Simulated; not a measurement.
**C₂H₅GaO: a spread of methods and bases**

Aim: run C₂H₅GaO under a spread of inputs, and see what each costs and gives.

The runs use an electronic-structure code, Gaussian basis; the settings change from run to run.

## (1) The molecule

The geometry comes from an earlier relaxation with PBE0-D4 in a triple-zeta def2 set; it is a stationary point, not always the lowest conformer.

SMILES `[CH3][GaH][CH]=O`, 9 atoms, charge 0, spin multiplicity 1.

Atoms are counted from 1 here; the program's logs count them from 0.

Bond lengths: C1–Ga2 1.963 Å, C1–H5 1.090 Å, C1–H6 1.092 Å, C1–H7 1.094 Å, Ga2–C3 2.021 Å, Ga2–H8 1.572 Å, C3–O4 1.211 Å, C3–H9 1.118 Å. Angles: Ga2–C1–H5 112.1°, Ga2–C1–H6 110.4°, Ga2–C1–H7 109.4°, H5–C1–H6 109.4°, H5–C1–H7 108.0°, H6–C1–H7 107.4°, C1–Ga2–C3 118.0°, C1–Ga2–H8 123.7°, C3–Ga2–H8 117.9°, Ga2–C3–O4 113.2°, Ga2–C3–H9 128.3°, O4–C3–H9 118.5°.

As a file:

```xyz
9
charge 0, multiplicity 1
C    -0.42843    0.81806   -1.23561
Ga    0.01018   -0.76437   -0.15960
C     0.68186   -0.47278    1.72379
O    -0.19880   -0.18930    2.50574
H    -1.17890    0.60105   -1.99629
H    -0.78601    1.62642   -0.59487
H     0.47341    1.17584   -1.74195
H    -0.30189   -2.23836   -0.60802
H     1.72855   -0.55656    2.10681
```

## (2) B2GP-PLYP/def2-TZVPD

Input file in.yaml:

```yaml
crystal:
  periodic: [false, false, false]
  atoms:
    - {symbol: C, position_ang: [-0.428428, 0.818058, -1.235610]}
    - {symbol: Ga, position_ang: [0.010183, -0.764370, -0.159600]}
    - {symbol: C, position_ang: [0.681862, -0.472777, 1.723793]}
    - {symbol: O, position_ang: [-0.198796, -0.189301, 2.505744]}
    - {symbol: H, position_ang: [-1.178900, 0.601053, -1.996292]}
    - {symbol: H, position_ang: [-0.786010, 1.626421, -0.594871]}
    - {symbol: H, position_ang: [0.473415, 1.175841, -1.741946]}
    - {symbol: H, position_ang: [-0.301888, -2.238363, -0.608021]}
    - {symbol: H, position_ang: [1.728553, -0.556562, 2.106814]}
basis:
  gaussian: {orbitals: def2-TZVPD}
hamiltonian: {xc: {name: B2GP-PLYP}}
```

Command:

```
$ dft run in.yaml --threads 2 --pin off --events-out ev --progress --plain --max-ram 4352MiB
```

The program printed:

```text
Functional definition: B2GP-PLYP
  name "B2GP-PLYP"
  cite "Karton, Tarnopolsky, Lamère, Schatz & Martin, J. Phys. Chem. A 112, 12868 (2008) doi:10.1021/jp801805p"
  cite "Becke, Phys. Rev. A 38, 3098 (1988) doi:10.1103/PhysRevA.38.3098"
  cite "Lee, Yang & Parr, Phys. Rev. B 37, 785 (1988) doi:10.1103/PhysRevB.37.785"
  parameter a = 0.65
  parameter c = 0.36
  exchange = (1 - a)*b88_x + a*exact_x
  correlation = (1 - c)*lyp_c + c*(mp2_os + mp2_ss)
1433 factors; integrals over basis functions are off by at most 1.1e-3 eV
mean field evaluation 1: about -56548.8536 eV, gradient 5.2e1 eV
mean field evaluation 2: about -56548.9137 eV, gradient 5.2e1 eV
mean field evaluation 4: about -56554.2114 eV, gradient 9.2e0 eV
mean field evaluation 8: about -56554.3794 eV, gradient 6.8e-1 eV
mean field evaluation 16: about -56554.3802 eV, gradient 6.0e-4 eV
mean field -56554.38023526 eV, -2078.3351397100 hartree, gradient 5.4e-6 eV, S^2 0.000000; 0 other end points of the search recorded, 0 dependent functions left out
12 core orbitals not correlated: weight in the atoms' cores, before any rotation towards them, 1.000 or more for the frozen orbitals, at most 0.000 for the correlated occupied ones
reference -56554.38038057 eV, -2078.3351450501 hartree; 16, 16 occupied and 185, 185 virtual orbitals, 1433 factors
second order -24.83663497 eV of doubles, -0.00000000 eV of singles
Total energy: -56563.32156916 eV, -2078.6637276702 hartree
```

It took 9.5 s on 2 threads of Intel Xeon Platinum 8375C at 2.90GHz, shared host; peak memory 0.58 GiB.

## (3) rPW86-PBE/6-31G

Options: unrestricted orbitals, density fitting with cc-pVTZ-jkfit, finite nuclei, relativity set to none.

Changes to in.yaml since step 2:

```diff
@@ -13,3 +13,5 @@
 basis:
-  gaussian: {orbitals: def2-TZVPD}
-hamiltonian: {xc: {name: B2GP-PLYP}}
+  gaussian: {orbitals: 6-31G, fitting: {mean_field: cc-pVTZ-jkfit}, nuclear_model: gaussian}
+magnetization: {spin_polarized: true, initial_magnetization: 0}
+hamiltonian: {xc: {name: rPW86-PBE}, pseudopotentials: {relativity: none}}
+output: {forces: true}
```

The command is unchanged.

The program printed:

```text
Functional definition: rPW86-PBE
  name "rPW86-PBE"
  cite "Murray, Lee & Langreth, J. Chem. Theory Comput. 5, 2754 (2009) doi:10.1021/ct900365q"
  cite "Perdew, Burke & Ernzerhof, Phys. Rev. Lett. 77, 3865 (1996) doi:10.1103/PhysRevLett.77.3865"
  parent pbe
  exchange = rpw86_x
  correlation = pbe_c
594 factors; integrals over basis functions are off by at most 2.4e-2 eV
mean field evaluation 1: about -56588.0261 eV, gradient 5.1e1 eV
mean field evaluation 2: about -56520.4695 eV, gradient 1.2e2 eV
mean field evaluation 4: about -56598.8417 eV, gradient 8.2e0 eV
mean field evaluation 8: about -56599.2639 eV, gradient 2.3e-1 eV
mean field evaluation 16: about -56599.2663 eV, gradient 4.6e-5 eV
mean field -56599.26633635 eV, -2079.9846735003 hartree, gradient 6.7e-6 eV, S^2 0.000000; 0 other end points of the search recorded, 0 dependent functions left out
the calculation of the forces begins
reference -56599.26645300 eV, -2079.9846777870 hartree; 28, 28 occupied and 38, 38 virtual orbitals, 594 factors
Total energy: -56599.26645300 eV, -2079.9846777870 hartree
Atom 0 at    -0.428428     0.818058    -1.235610 Å, force     0.019235    -0.132979     0.101296 eV/Å
Atom 1 at     0.010183    -0.764370    -0.159600 Å, force     0.253844    -0.012715    -0.032611 eV/Å
Atom 2 at     0.681862    -0.472777     1.723793 Å, force     2.471019    -0.803814    -2.203540 eV/Å
Atom 3 at    -0.198796    -0.189301     2.505744 Å, force    -2.799504     0.876937     2.423169 eV/Å
Atom 4 at    -1.178900     0.601053    -1.996292 Å, force    -0.207216    -0.066928    -0.174639 eV/Å
Atom 5 at    -0.786010     1.626421    -0.594871 Å, force    -0.117679     0.223188     0.156809 eV/Å
Atom 6 at     0.473415     1.175841    -1.741946 Å, force     0.244240     0.098459    -0.133639 eV/Å
Atom 7 at    -0.301888    -2.238363    -0.608021 Å, force    -0.101615    -0.137986    -0.022793 eV/Å
Atom 8 at     1.728553    -0.556562     2.106814 Å, force     0.237675    -0.044162    -0.114052 eV/Å
Dipole moment:     0.278569     0.057925    -0.389927 e Å
```

Wall time 3.9 s (2 threads of Intel Xeon Platinum 8375C at 2.90GHz, shared host); peak memory 0.25 GiB.

Largest force 3.805 eV/Å, dipole 2.32 D, ⟨S²⟩ 0.000.

## (4) B2GP-PLYP/def2-mTZVP

Set apart from the defaults: a grid of angular degree 23.

Changes to in.yaml since step 3:

```diff
@@ -13,5 +13,4 @@
 basis:
-  gaussian: {orbitals: 6-31G, fitting: {mean_field: cc-pVTZ-jkfit}, nuclear_model: gaussian}
-magnetization: {spin_polarized: true, initial_magnetization: 0}
-hamiltonian: {xc: {name: rPW86-PBE}, pseudopotentials: {relativity: none}}
+  gaussian: {orbitals: def2-mTZVP, final_grid: {core_spheres: 8, valence_spheres: 7, degree: 23}}
+hamiltonian: {xc: {name: B2GP-PLYP}}
 output: {forces: true}
```

Launched as before.

The program printed:

```text
Functional definition: B2GP-PLYP
  name "B2GP-PLYP"
  cite "Karton, Tarnopolsky, Lamère, Schatz & Martin, J. Phys. Chem. A 112, 12868 (2008) doi:10.1021/jp801805p"
  cite "Becke, Phys. Rev. A 38, 3098 (1988) doi:10.1103/PhysRevA.38.3098"
  cite "Lee, Yang & Parr, Phys. Rev. B 37, 785 (1988) doi:10.1103/PhysRevB.37.785"
  parameter a = 0.65
  parameter c = 0.36
  exchange = (1 - a)*b88_x + a*exact_x
  correlation = (1 - c)*lyp_c + c*(mp2_os + mp2_ss)
1073 factors; integrals over basis functions are off by at most 1.1e-3 eV
mean field evaluation 1: about -56548.4848 eV, gradient 5.2e1 eV
mean field evaluation 2: about -56548.5342 eV, gradient 5.2e1 eV
mean field evaluation 4: about -56553.7426 eV, gradient 9.0e0 eV
mean field evaluation 8: about -56553.9010 eV, gradient 6.4e-1 eV
mean field evaluation 16: about -56553.9018 eV, gradient 1.6e-3 eV
mean field -56553.90184283 eV, -2078.3175591124 hartree, gradient 2.6e-6 eV, S^2 0.000000; 0 other end points of the search recorded, 0 dependent functions left out
12 core orbitals not correlated: weight in the atoms' cores, before any rotation towards them, 1.000 or more for the frozen orbitals, at most 0.000 for the correlated occupied ones
reference -56553.90195664 eV, -2078.3175632950 hartree; 16, 16 occupied and 85, 85 virtual orbitals, 1073 factors
second order -20.71988899 eV of doubles, -0.00000000 eV of singles
the calculation of the forces begins
Total energy: -56561.36111668 eV, -2078.5916823703 hartree
Atom 0 at    -0.428428     0.818058    -1.235610 Å, force    -0.012210     0.124780    -0.081508 eV/Å
Atom 1 at     0.010183    -0.764370    -0.159600 Å, force    -0.022534    -0.088856     0.011567 eV/Å
Atom 2 at     0.681862    -0.472777     1.723793 Å, force     0.980583    -0.282914    -0.654611 eV/Å
Atom 3 at    -0.198796    -0.189301     2.505744 Å, force    -0.801022     0.268805     0.735857 eV/Å
Atom 4 at    -1.178900     0.601053    -1.996292 Å, force     0.091425     0.060793     0.089336 eV/Å
Atom 5 at    -0.786010     1.626421    -0.594871 Å, force     0.032115    -0.082577    -0.106569 eV/Å
Atom 6 at     0.473415     1.175841    -1.741946 Å, force    -0.123782    -0.015046     0.040025 eV/Å
Atom 7 at    -0.301888    -2.238363    -0.608021 Å, force     0.015011    -0.000381     0.005093 eV/Å
Atom 8 at     1.728553    -0.556562     2.106814 Å, force    -0.159585     0.015395    -0.039190 eV/Å
Dipole moment:     0.306495     0.002258    -0.438782 e Å
```

It took 5.5 s on 2 threads of Intel Xeon Platinum 8375C at 2.90GHz, shared host; peak memory 0.29 GiB.

Largest force 1.212 eV/Å, dipole 2.57 D.

## (5) B2PLYP/def2-SVPD

Options: atoms shaken by 0.15 Å.

Input file in.yaml:

```yaml
crystal:
  periodic: [false, false, false]
  atoms:
    - {symbol: C, position_ang: [-0.438248, 1.029474, -1.412227]}
    - {symbol: Ga, position_ang: [-0.076480, -0.941789, -0.371070]}
    - {symbol: C, position_ang: [0.931991, -0.327372, 1.768141]}
    - {symbol: O, position_ang: [-0.320323, -0.157700, 2.491238]}
    - {symbol: H, position_ang: [-1.474843, 0.607198, -1.959824]}
    - {symbol: H, position_ang: [-0.529441, 1.558193, -0.530340]}
    - {symbol: H, position_ang: [0.814747, 1.320149, -1.847554]}
    - {symbol: H, position_ang: [-0.470757, -2.204446, -0.505895]}
    - {symbol: H, position_ang: [1.721084, -0.374466, 2.084213]}
basis:
  gaussian: {orbitals: def2-SVPD}
hamiltonian: {xc: {name: B2PLYP}}
```

Same command.

The program printed:

```text
Functional definition: B2PLYP
  name "B2PLYP"
  cite "Grimme, J. Chem. Phys. 124, 034108 (2006) doi:10.1063/1.2148954"
  cite "Becke, Phys. Rev. A 38, 3098 (1988) doi:10.1103/PhysRevA.38.3098"
  cite "Lee, Yang & Parr, Phys. Rev. B 37, 785 (1988) doi:10.1103/PhysRevB.37.785"
  parameter a = 0.53
  parameter c = 0.27
  exchange = (1 - a)*b88_x + a*exact_x
  correlation = (1 - c)*lyp_c + c*(mp2_os + mp2_ss)
1387 factors; integrals over basis functions are off by at most 1.1e-3 eV
mean field evaluation 1: about -56536.0737 eV, gradient 5.2e1 eV
mean field evaluation 2: about -56536.1593 eV, gradient 5.2e1 eV
mean field evaluation 4: about -56541.3660 eV, gradient 2.1e1 eV
mean field evaluation 8: about -56542.3707 eV, gradient 1.2e0 eV
mean field evaluation 16: about -56542.3761 eV, gradient 4.0e-3 eV
mean field -56542.37613291 eV, -2077.8939970855 hartree, gradient 1.6e-6 eV, S^2 0.000000; 0 other end points of the search recorded, 0 dependent functions left out; unrestricted orbitals would lower it
12 core orbitals not correlated: weight in the atoms' cores, before any rotation towards them, 1.000 or more for the frozen orbitals, at most 0.000 for the correlated occupied ones
reference -56542.37632013 eV, -2077.8940039654 hartree; 16, 16 occupied and 113, 113 virtual orbitals, 1387 factors
second order -25.36208882 eV of doubles, -0.00000000 eV of singles
Total energy: -56549.22408411 eV, -2078.1456546502 hartree
```

Wall time 6 s (2 threads of Intel Xeon Platinum 8375C at 2.90GHz, shared host); peak memory 0.37 GiB.

## (6) wB97M-V/cc-pVTZ

Options: atoms shaken by 0.15 Å.

Input file in.yaml:

```yaml
crystal:
  periodic: [false, false, false]
  atoms:
    - {symbol: C, position_ang: [-0.534404, 0.971195, -1.255040]}
    - {symbol: Ga, position_ang: [-0.126059, -0.429075, -0.289514]}
    - {symbol: C, position_ang: [0.863295, -0.470094, 1.765622]}
    - {symbol: O, position_ang: [0.185971, -0.093843, 2.745694]}
    - {symbol: H, position_ang: [-1.168521, 0.646006, -2.058248]}
    - {symbol: H, position_ang: [-0.778546, 1.546988, -0.743267]}
    - {symbol: H, position_ang: [0.477954, 0.957152, -1.836116]}
    - {symbol: H, position_ang: [-0.457348, -2.381489, -0.688303]}
    - {symbol: H, position_ang: [1.794678, -0.520914, 2.045718]}
basis:
  gaussian: {orbitals: cc-pVTZ}
hamiltonian: {xc: {name: wB97M-V}}
```

The command is unchanged.

The program printed:

```text
Functional definition: wB97M-V
  name "wB97M-V"
  cite "Mardirossian & Head-Gordon, J. Chem. Phys. 144, 214110 (2016) doi:10.1063/1.4952647"
  cite "Becke, J. Chem. Phys. 107, 8554 (1997) doi:10.1063/1.475007"
  cite "Vydrov & Van Voorhis, J. Chem. Phys. 133, 244103 (2010) doi:10.1063/1.3521275"
  # Of w^i u^j: cxij and so on, Table III.
  parameter omega = 0.3/bohr
  parameter cx = 0.15
  parameter cx01 = 1.007
  parameter cx10 = 0.259
  parameter css00 = 0.443
  parameter css04 = -1.437
  parameter css10 = -4.535
  parameter css20 = -3.390
  parameter css43 = 4.278
  parameter cos00 = 1.000
  parameter cos10 = 1.358
  parameter cos20 = 2.924
  parameter cos21 = -8.812
  parameter cos60 = -1.390
  parameter cos61 = 9.142
  parameter b = 6.0
  parameter c = 0.01
  gx(w, u) = 1 - cx + cx01*u + cx10*w
  gss(w, u) = css00 + css04*u^4 + css10*w + css20*w^2 + css43*w^4*u^3
  gos(w, u) = cos00 + cos10*w + (cos20 + cos21*u)*w^2 + (cos60 + cos61*u)*w^6
  exchange = spin_sum(e_x_unif_sr(omega)*gx(b97_w, b97_u_x)) + cx*exact_x_sr(omega) + exact_x_lr(omega)
  correlation = spin_sum(e_c_pw_mod_same_spin*gss(b97_w, b97_u_same))
      + integral(e_c_pw_mod_opposite_spin*gos(b97_w_opposite, b97_u_opposite)) + vv10(b, c)
1175 factors; their error is unknown
291 factors; integrals over basis functions are off by at most 1.1e-5 eV
mean field evaluation 1: about -56564.7177 eV, gradient 6.3e1 eV
mean field evaluation 2: about -56563.5643 eV, gradient 7.0e1 eV
mean field evaluation 4: about -56572.2258 eV, gradient 3.1e0 eV
mean field evaluation 8: about -56572.2531 eV, gradient 7.1e-2 eV
mean field evaluation 16: about -56572.3555 eV, gradient 3.6e-4 eV
mean field -56572.35546106 eV, -2078.9957170741 hartree, gradient 2.9e-5 eV, S^2 0.000000; 0 other end points of the search recorded, 0 dependent functions left out
reference -56572.35551190 eV, -2078.9957189424 hartree; 28, 28 occupied and 175, 175 virtual orbitals, 1175 factors
Total energy: -56572.35551190 eV, -2078.9957189424 hartree
```

Run time: 9.5 s. Hardware: 2 threads of Intel Xeon Platinum 8375C at 2.90GHz, shared host; peak memory 0.48 GiB.

[end of part 1 of 2]
